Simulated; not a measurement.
**Monolayer PbIF: what a tunnelling microscope would see**

Aim: relax monolayer PbIF, then simulate its STM images at several biases.

Program: an electronic-structure code. Level of theory: DFT PBE+D3(BJ), scalar-relativistic, plane waves, PAW. These are calculated values, not measurements.

## 1. The system as given

The structure is tetragonal, space group P4/nmm (No. 129). Conventional cell: a = 4.237 Å, b = 4.237 Å, c = 22.932 Å, α = 90.00°, β = 90.00°, γ = 90.00°. Around I (site symmetry 4mm) lie 4 Pb at 3.36 Å. Pb (site symmetry 4mm) has 4 F at 2.56 Å and 4 I at 3.36 Å as nearest neighbours. Around F (site symmetry -4m2) lie 4 Pb at 2.56 Å.

As a file:

```
I Pb F
1.0
     4.23740    0.00000    0.00000
     0.00000    4.23740    0.00000
     0.00000    0.00000   22.93173
I Pb F
2 2 2
Cartesian
  2.1187 0.0000 8.5000
  0.0000 2.1187 14.4317
  0.0000 2.1187 10.0234
  2.1187 0.0000 12.9084
  0.0000 0.0000 11.4659
  2.1187 2.1187 11.4659
```

Free-standing sheet.

## 2. Relaxing the sheet and its cell in the plane

Input file input.yaml:

```yaml
crystal:
  lattice:
    - [4.2374, 0.0, 0.0]
    - [0.0, 4.2374, 0.0]
    - [0.0, 0.0, 22.9317281534]
  atoms:
    - { symbol: I, position: [0.5, 0.0, 0.370665479] }
    - { symbol: Pb, position: [0.0, 0.5, 0.437096066] }
    - { symbol: F, position: [0.0, 0.0, 0.5] }
    - { symbol: F, position: [0.5, 0.5, 0.5] }
    - { symbol: Pb, position: [0.5, 0.0, 0.562903934] }
    - { symbol: I, position: [0.0, 0.5, 0.629334521] }
basis:
  ecutwfc: 600.0
  fft_grid_basis: typed
kpoints:
  mp_grid: { grid: [8, 8, 1] }
hamiltonian:
  xc: pbe
  dispersion: d3bj
  pseudopotentials: { kind: paw }
scf:
  occupations: { method: gaussian, width: 0.05 }
output:
  forces: true
  eigenvalues: true
  stress: true
efield:
  axis: 3
  dipole_correction: true
  ramp_width: 0.04
relax:
  adjacent_minimum: "off"
  f_tol: 0.02
  max_steps: 60
  cell: { fix: [c, alpha, beta], stress_tol: 0.05 }
```

The run is started by

```
$ dft run input.yaml --threads 1 --pin off --max-ram 2211MiB --backend cpu --events-out ev --progress --plain --runs-dir out
```

Log:

```text
Warning: RAYON_NUM_THREADS=1 ignored (pool sized by the plan → 1); use --threads N
Engine: dft, aarch64-unknown-linux-gnu
Pseudopotentials: kind: paw
Pseudopotential: I, paw, valence charge 17, recommended cutoff 420 eV (normal), I.paw
Pseudopotential: Pb, paw, valence charge 14, recommended cutoff 420 eV (normal), Pb.paw
Pseudopotential: F, paw, valence charge 7, recommended cutoff 420 eV (normal), F.paw
Functional definition: PBE
  parameter kappa = 0.804
  parameter beta = 0.06672455060314922
  exchange = pbe_x(kappa = kappa, mu = beta*pi^2/3)
  correlation = pbe_c(beta = beta)
Crystal: 6 atoms, lattice volume = 411.752 Å³
Basis set: ecut = 600 eV, 13687 PW (Γ), exchange–correlation on 72×72×384 points (8 copies of the dense FFT grid, shifted against one another)
Bands: 46, of which v1, the nominal top of the filled ones, is band 38 counted from 1 (37 counted from 0)
Symmetry: 8 space group operations
k-points: 15 of 64
Non-local potential: I, projectors of the file, l = 0: 2, l = 1: 2, l = 2: 2, l = 3: 2
Non-local potential: Pb, projectors of the file, l = 0: 2, l = 1: 2, l = 2: 2, l = 3: 2
Non-local potential: F, projectors of the file, l = 0: 2, l = 1: 2, l = 2: 1
PAW form: soft (Blöchl's): semilocal exchange-correlation on the pseudo side does not see the compensation charge
PAW one-centre angular grid: I, 590 points (default); XC on 64 Gauss nodes
PAW one-centre angular grid: Pb, 590 points (default); XC on 64 Gauss nodes
PAW one-centre angular grid: F, 110 points (default); XC on 64 Gauss nodes
Initial density: superposition of atomic densities (neutral atoms: chi_scale 0, normalization atom), corrected by the library's trained network
Initial wavefunctions: pseudopotential atomic-orbital guess
Functional: x = pbe(κ = 0.804, μ = 0.2195149727645171), c = pbe(β = 0.06672455060314922)
SCF iter   1: F=—  HF=-40460.007442 eV  |F-HF|=—  |Δ(HF+E_count)|=         —  Δρ=1.29e-3  dr2=2.79e-2  ethr=1.77e-3  p=0.000 e·Å  D=3.03e-14 V/Å  ΔV_dip=-0.00 eV  dr2_dipole=4.25e-9  V_vac-E_F(+/−)=5.54/5.54 eV  ⟨swp⟩=11.5  Hψ=3626  notcnv=0  defer=3
efield: sawtooth ramp at fractional position 0.9800 (placed from the atoms, in the widest stretch of the axis that holds none; the zero of the levels goes with the place), width 0.0400; the density the first Hamiltonian is built on has a dipole p = 0.000 e·Å; the dipole correction subtracts the counter field D = 3.03e-14 V/Å, which shifts the + side's vacuum level by -0.00 eV against the − side's; the planar-averaged density in the ramp window peaks in size at 9.8e-6 e/Å³
preconditioner: auto → Resta (q_TF=auto, 2.059 Å⁻¹)  ε∞=1.9  [insulator: Δε(μ)=2.285 eV  Ē_g=13.695 eV  σ=0.050 eV  W_gap=1.00  n_scr=58 (ndim 8)  ℏωp=13.2 eV  f_vac=0.604  D(μ)=0.00/eV (n_scr^D=0)  ε∞_Penn≈1.9  vacuum switching on, ρ_ref=1.4e-2 e/Å³]
SCF iter   2: F=—  HF=-40460.006137 eV  |F-HF|=—  |Δ(HF+E_count)|=   1.30e-3  Δρ=1.12e-3  dr2=7.14e-3  ethr=3.67e-5  p=-0.000 e·Å  D=-2.06e-5 V/Å  ΔV_dip=0.00 eV  dr2_dipole=5.32e-9  V_vac-E_F(+/−)=5.40/5.40 eV  ⟨swp⟩=3.0  Hψ=1154  notcnv=0  defer=32
SCF iter   3: F=—  HF=-40460.005534 eV  |F-HF|=—  |Δ(HF+E_count)|=   6.03e-4  Δρ=3.91e-4  dr2=5.11e-4  ethr=9.39e-6  p=-0.000 e·Å  D=-6.52e-6 V/Å  ΔV_dip=0.00 eV  dr2_dipole=1.15e-10  V_vac-E_F(+/−)=5.42/5.42 eV  ⟨swp⟩=2.0  Hψ=918  notcnv=0  defer=32
SCF iter   4: F=—  HF=-40460.006147 eV  |F-HF|=—  |Δ(HF+E_count)|=   6.13e-4  Δρ=1.81e-4  dr2=9.17e-5  ethr=6.73e-7  p=0.000 e·Å  D=3.44e-7 V/Å  ΔV_dip=-0.00 eV  dr2_dipole=1.83e-11  V_vac-E_F(+/−)=5.40/5.40 eV  ⟨swp⟩=2.0  Hψ=870  notcnv=0  defer=32
SCF iter   5: F=—  HF=-40460.006451 eV  |F-HF|=—  |Δ(HF+E_count)|=   3.03e-4  Δρ=4.51e-5  dr2=8.08e-6  ethr=1.21e-7  p=-0.000 e·Å  D=-1.60e-7 V/Å  ΔV_dip=0.00 eV  dr2_dipole=1.51e-11  V_vac-E_F(+/−)=5.39/5.39 eV  ⟨swp⟩=2.0  Hψ=1078  notcnv=0  defer=32
SCF iter   6: F=—  HF=-40460.006459 eV  |F-HF|=—  |Δ(HF+E_count)|=   8.87e-6  Δρ=1.58e-5  dr2=1.45e-6  ethr=1.06e-8  p=0.000 e·Å  D=2.13e-6 V/Å  ΔV_dip=-0.00 eV  dr2_dipole=2.33e-10  V_vac-E_F(+/−)=5.39/5.39 eV  ⟨swp⟩=2.0  Hψ=1048  notcnv=0  defer=32
SCF iter   7: F=-40460.006459 eV  HF=-40460.006459 eV  |F-HF|=4.49e-7  |Δ(HF+E_count)|=   4.47e-7  Δρ=3.86e-6  dr2=5.55e-8  ethr=1.32e-10  p=-0.000 e·Å  D=-1.34e-6 V/Å  ΔV_dip=0.00 eV  dr2_dipole=6.55e-11  V_vac-E_F(+/−)=5.39/5.39 eV  ⟨swp⟩=13.9  Hψ=3759  notcnv=0
SCF 1 converged in 7 iterations: F = -40460.006459 eV  dr2 = 5.55e-8
relax step   1: F+E_penalty+E_count = -40460.00645938 eV  Δ(F+E_penalty+E_count) = +0.000e0 eV  max|allowed force component| = 1.683e-1 eV/Å  Δτ_max = 0.0000 Å  P = +0.115 GPa  Ω = 411.752 Å³  fix = [c, alpha, beta]  reactions: c +0.373 GPa  (7 SCF iters, dr2 threshold 1.00e-7 eV, accepted)
[... 15 lines left out ...]
relax step   2: F+E_penalty+E_count = -40460.02905589 eV  Δ(F+E_penalty+E_count) = -2.260e-2 eV  max|allowed force component| = 5.115e-2 eV/Å  Δτ_max = 0.1311 Å  P = -0.173 GPa  Ω = 406.088 Å³  energy of the carried Pulay correction = +9.690e-5 eV  fix = [c, alpha, beta]  reactions: c -0.086 GPa  (7 SCF iters, dr2 threshold 6.00e-7 eV, accepted)
[... 12 lines left out ...]
relax step   3: F+E_penalty+E_count = -40460.03207546 eV  Δ(F+E_penalty+E_count) = -3.020e-3 eV  max|allowed force component| = 3.612e-2 eV/Å  Δτ_max = 0.0183 Å  P = -0.033 GPa  Ω = 401.926 Å³  energy of the carried Pulay correction = +1.690e-4 eV  fix = [c, alpha, beta]  reactions: c -0.008 GPa  (6 SCF iters, dr2 threshold 1.64e-7 eV, accepted)
[... 12 lines left out ...]
relax step   4: F+E_penalty+E_count = -40460.03241025 eV  Δ(F+E_penalty+E_count) = -3.348e-4 eV  max|allowed force component| = 1.399e-2 eV/Å  Δτ_max = 0.0079 Å  P = +0.004 GPa  Ω = 400.431 Å³  energy of the carried Pulay correction = +1.950e-4 eV  fix = [c, alpha, beta]  reactions: c -0.008 GPa  (6 SCF iters, dr2 threshold 8.15e-8 eV, accepted)
[... 12 lines left out ...]
relax step   5: F+E_penalty+E_count = -40460.03223610 eV  Δ(F+E_penalty+E_count) = +1.741e-4 eV  max|allowed force component| = 1.387e-2 eV/Å  Δτ_max = 0.0000 Å  P = +0.003 GPa  Ω = 400.431 Å³  fix = [c, alpha, beta]  reactions: c -0.008 GPa  stress off target by 9.03e-3 GPa on what of the cell is left free  SCF on the basis re-selected at this cell (its energy is not comparable with the rows above)  (6 SCF iters)
basis re-selected at this cell: Δ(F+E_penalty+E_count) = +1.741e-4 eV, ΔP = -0.001 GPa vs the last step (what re-selecting the basis moved, of the pressure what is left beyond the Pulay correction that the steps carried, after the strain that the cell walked since its last selection, with what the two solves' SCF thresholds leave and, on support functions, any second-order correction that the steps lacked; it is no measure of the basis error at this ecutwfc). This SCF's stress stands 9.03e-3 GPa from its target on what of the cell is left free (relax.cell.stress_tol is 5.00e-2 GPa) and its largest allowed force component is 1.39e-2 eV/Å (relax.f_tol is 2.00e-2 eV/Å): within both
SCF converged after 6 iterations
Free energy (F): -40460.032236 eV
Harris-Foulkes:  -40460.032236 eV  (|F-HF|=4.37e-11)
Internal energy: -40460.032236 eV  (E = F + TS)
E sigma→0 (E₀):  -40460.032236 eV
Fermi energy:    -0.156269 eV
Dipole field:    D = 0.000000 V/Å  (p = 0.000001 e·Å, saw-weighted, corrected)
Work function:   Φ+ = 5.3424 eV   Φ− = 5.3425 eV
Levels:          The Fermi level and band energies are counted from a zero that moves with the ramp; work functions are not
--- Per-component energies (eV) ---
  E_band       = -1501.629234
  E_kinetic    = 1360.913441
  E_local      = -55310.221476  (includes V_loc(G=0)·N_el)
  E_nonlocal   = 665.502245
  E_hartree    = 27065.502358
  E_xc         = -858.233535
  E_vxc        = -727.083078  (∫ρ·V_xc dr)
  E_paw        = -30837.112098  (= ΣΔE_a)
  E_vpaw       = -1621.745735  (= ΣTr[D̂ρ^β])
  E_aug_tail   = 0.000802  (compensation charges beyond the density's cutoff)
  E_efield     = 0.000000  (sawtooth field / dipole correction)
  E_vefield    = -0.000000  (∫n·V_field dr)
  E_ewald      = 17454.804300
  E_disp       = -1.188273  (pairwise vdW)
  E_smearing   = -0.000000  (= −TS)
  E_closure    = -0.000000  (closes the sum)
  Σ components = -40460.032236   (vs F -40460.032236, Δ=0.00e0)
--- Forces (eV/Å), atoms counted from 1 ---
  atom   1  I      0.00000000     0.00000000    -0.00471695
  atom   2  Pb    -0.00000000     0.00000000     0.01386157
  atom   3  F      0.00000000     0.00000000     0.00000253
  atom   4  F     -0.00000000     0.00000000     0.00000253
  atom   5  Pb     0.00000000     0.00000000    -0.01386726
  atom   6  I     -0.00000000     0.00000000     0.00471765
  max |Σ_I F_I| component: 6.05e-8 eV/Å
--- Stress (GPa, compression-positive) ---
        0.009030       0.000000      -0.000000
        0.000000       0.009030       0.000000
       -0.000000       0.000000      -0.008314
  P = ⅓ Tr σ = 0.0032 GPa (0.032 kbar)
--- Band table (eV; the first three rows and the last of 15) ---
  k-point 0: bands = ["-44.7038", "-44.7038", "-44.7027", "-44.7027", "-44.6781", "-44.6781", "-44.6781", "-44.6781", "-44.6696", "-44.6696", "-23.6995", "-23.3303", "-17.2507", "-17.2461", "-17.2452", "-17.2452", "-17.2322", "-17.2024", "-17.2024", "-17.1880", "-17.1765", "-17.1280", "-12.7605", "-12.7237", "-8.5306", "-7.6046", "-5.8213", "-5.8213", "-4.8000", "-4.4978", "-4.4978", "-3.8688", "-1.9566", "-1.9017", "-1.9017", "-1.8213", "-1.7780", "-1.7780", "1.0246", "2.3478", "3.9486", "3.9486", "4.4408", "4.4408", "4.6269", "4.7460"]
[... 3 lines left out ...]
--- Relaxed structure (4 steps of the walk, 4 accepted, 1 SCFs on fresh bases) ---
  F+E_penalty+E_count = -40460.03223610 eV   max|allowed force component| = 1.387e-2 eV/Å   (the final SCF, on the basis selected at the relaxed cell)
  cell:  # Å, volume = 400.4309 Å³
    - [4.178740453544087, -1.0969699010985388e-34, 1.4984809202699717e-127]
    - [-1.0969699010985388e-34, 4.178740453544087, 0.0]
    - [8.109396589108333e-127, 0.0, 22.9317281534]
  atoms:
    - { symbol: I, position: [0.5, 2.6727647100921956e-51, 0.36404569761105504] }
    - { symbol: Pb, position: [-1.5529005152506383e-34, 0.5, 0.4350953215803692] }
    - { symbol: F, position: [-5.4162139922156414e-34, -2.5471965264342796e-162, 0.499999991755245] }
    - { symbol: F, position: [0.5, 0.5, 0.499999991755245] }
    - { symbol: Pb, position: [0.5, 2.6727647100921956e-51, 0.5649046983789633] }
    - { symbol: I, position: [1.1741442920187756e-34, 0.5, 0.6359542989191229] }
```

Run time: 7.2 min. Hardware: 1 thread of Arm Neoverse N1, shared host; peak memory 0.87 GiB.

Step by step:

| step | energy from step 1 (eV/cell) | largest force component (eV/Å) |
| --- | --- | --- |
| 1 | 0.0000 | 0.1683 |
| 2 | -0.0226 | 0.0511 |
| 3 | -0.0256 | 0.0361 |
| 4 | -0.0260 | 0.0140 |
| 5 | -0.0258 | 0.0139 |

Step 1 is the start. Step 5 repeats the geometry before it on a plane-wave basis chosen anew for that cell, so its energy need not be comparable with the rows above.

|  | before | after | change |
| --- | --- | --- | --- |
| a (Å) | 4.237 | 4.179 | -1.4 % |
| b (Å) | 4.237 | 4.179 | -1.4 % |
| γ (°) | 90.00 | 90.00 | +0.0 % |
| thickness between outer atoms (Å) | 5.932 | 6.235 | +5.1 % |

A dipole layer in the vacuum cancels the field that periodic copies would set up if the slab's two faces differ.

From the log: gap on the mesh 2.36 eV.

## 3. The cell for the images

Clean surface before relaxation. Layers, bottom to top:

| plane | atoms per cell | height over the lowest (Å) |
| --- | --- | --- |
| 1 | I | 0.00 |
| 2 | Pb | 1.63 |
| 3 | F2 | 3.12 |
| 4 | Pb | 4.61 |
| 5 | I | 6.24 |

(Continued in part 2 of 3.)
